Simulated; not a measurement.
**LaSi3Rh: elastic constants**

Aim: for LaSi3Rh, get the elastic tensor.

Method: DFT PBE, scalar-relativistic, plane waves, PAW.

1 further run of the same task is left out (set aside as unsound or not needed).

## Step 1: The starting structure

It takes space group I4mm (No. 107, tetragonal). The conventional cell has a = 4.288 Å, b = 4.288 Å, c = 9.876 Å, α = 90.00°, β = 90.00°, γ = 90.00°. La (site symmetry 4mm) is surrounded by 12 Si at 3.15 to 3.36 Å and 5 Rh at 3.39 to 3.41 Å. Si (site symmetry 4mm) has 1 Rh at 2.40 Å and 4 Si at 2.60 Å and 4 La at 3.15 Å as nearest neighbours. Si (site symmetry 2mm) has 2 Rh at 2.39 Å and 2 Si at 2.60 Å and 4 La at 3.18 to 3.36 Å as nearest neighbours. Rh (site symmetry 4mm) has 5 Si at 2.39 to 2.40 Å as nearest neighbours.

As a file:

```xyz
5
Lattice="-2.1438 2.1438 4.9381 2.1438 -2.1438 4.9381 2.1438 2.1438 -4.9381" Properties=species:S:1:pos:R:3 pbc="T T T"
La    0.0000    0.0000    9.8756
Si    0.0000    0.0000    4.0659
Si    2.1438    0.0000    2.5875
Si    0.0000    2.1438    2.5875
Rh    0.0000    0.0000    6.4627
```

It goes back to an entry of the Materials Project.

This cell was relaxed beforehand with the same method: volume 18.16 Å³/atom, gap on the mesh none (metal).

## Step 2: Strained cells: the elastic tensor

The input, input.yaml:

```yaml
crystal:
  lattice:
    - [-2.1437699998, 2.1437699998, 4.9380795871]
    - [2.1437699998, -2.1437699998, 4.9380795871]
    - [2.1437699998, 2.1437699998, -4.9380795871]
  atoms:
    - { symbol: La, position: [0.9999476539, 0.9999476539, 0.0] }
    - { symbol: Si, position: [0.4116920317, 0.4116920317, 0.0] }
    - { symbol: Si, position: [0.2619936707, 0.7619936707, 0.5] }
    - { symbol: Si, position: [0.7619936707, 0.2619936707, 0.5] }
    - { symbol: Rh, position: [0.654371963, 0.654371963, 0.0] }
basis:
  ecutwfc: 420
kpoints:
  mp_grid: { grid: [6, 6, 6] }
hamiltonian:
  xc: pbe
scf:
  occupations: { method: fermi_dirac, width: 0.15 }
output:
  forces: true
  stress: true
  eigenvalues: true
elastic:
  mode: relaxed_ion
  amplitude: 0.005
  stencil: two_point
```

Started as:

```sh
> dft run input.yaml --threads 1 --pin off --max-ram 2560MiB --backend cpu --events-out ev --progress --plain --runs-dir out
```

**Question.** What will these runs give? Wanted: C11, C12, C44; C33, C13, C66; B, G, E; Poisson ratio; Debye temperature.

As calculated:

| quantity | value |
| --- | --- |
| C11, C12, C44 (relaxed-ion) | 184, 77, 69 GPa |
| C33, C13, C66 (relaxed-ion) | 198, 80, 63 GPa |
| B, G, E (Hill) (relaxed-ion) | 116, 62, 157 GPa |
| Poisson ratio (relaxed-ion) | 0.27 |
| Debye temperature | 405 K |

It is stable against strain: the least eigenvalue of C is 63 GPa. By Pugh's rule of thumb B/G = 1.88 (over 1.75) points to a ductile solid; Young's modulus ranges from about 139 to 169 GPa with direction. Measured Debye temperature of LaSi3Rh: 357 K (ceramic; “Specific heat and \muSR study on the noncentrosymmetric superconductor LaRhSi3”, 2011, arxiv:1108.0193). This calculation gives 405 K (+13.6 %). The runs treat La without spin-orbit coupling.

**Sources of the measured values.**

LaRhSi₃: measured structural, superconducting and electronic properties

These values refer to the non-centrosymmetric tetragonal phase of LaRhSi₃, space group I4mm, with the BaNiSn₃ structure. Rietveld refinement of X-ray data from a powdered, arc-melted and annealed sample gave a = 4.2694 ± 0.0003 Å and c = 9.8357 ± 0.0010 Å at room temperature [1]. Thermal expansion and zero-point motion make this cell larger than a static one, by roughly a few tenths of a percent in length.

Polycrystalline material made in the same way becomes superconducting at 2.16 ± 0.08 K in zero field, as seen in magnetic susceptibility, resistivity and specific heat [1]. The normal-state specific heat gives an electronic coefficient of 6.04 mJ/(mol K²) per formula unit [1]. The T³ term, fitted between 2.25 and 7 K, corresponds to a Debye temperature of 357 K, counting all atoms in the formula unit [1].

De Haas–van Alphen work on single crystals, quoted from earlier studies, found effective masses up to 1.6 mₑ [1].

The least direct value is the electron-phonon coupling, λ ≈ 0.5, obtained from the transition and Debye temperatures by McMillan's formula with an assumed μ* = 0.13; the source concludes that coupling is weak [1]. A λ of this size would raise the electronic coefficient about 1.5-fold above the bare band value.

Sources

[1] "Specific heat and $\mu$SR study on the noncentrosymmetric superconductor LaRhSi3" (2011, arXiv:1108.0193)

From “Specific heat and \muSR study on the noncentrosymmetric superconductor LaRhSi3”, 2011, arxiv:1108.0193, for a ceramic of LaSi3Rh: debye temperature 357 K.

Wall times with 5 atoms in the input: PBE cell relaxation (2 runs), 25 s each; PBE elastic-constant run, 4.6 min. They ran on one thread of Intel Xeon 6975P-C (Granite Rapids). Each time covers all that its run computed. The hosts were shared, so the times are rough. The program was a development build.
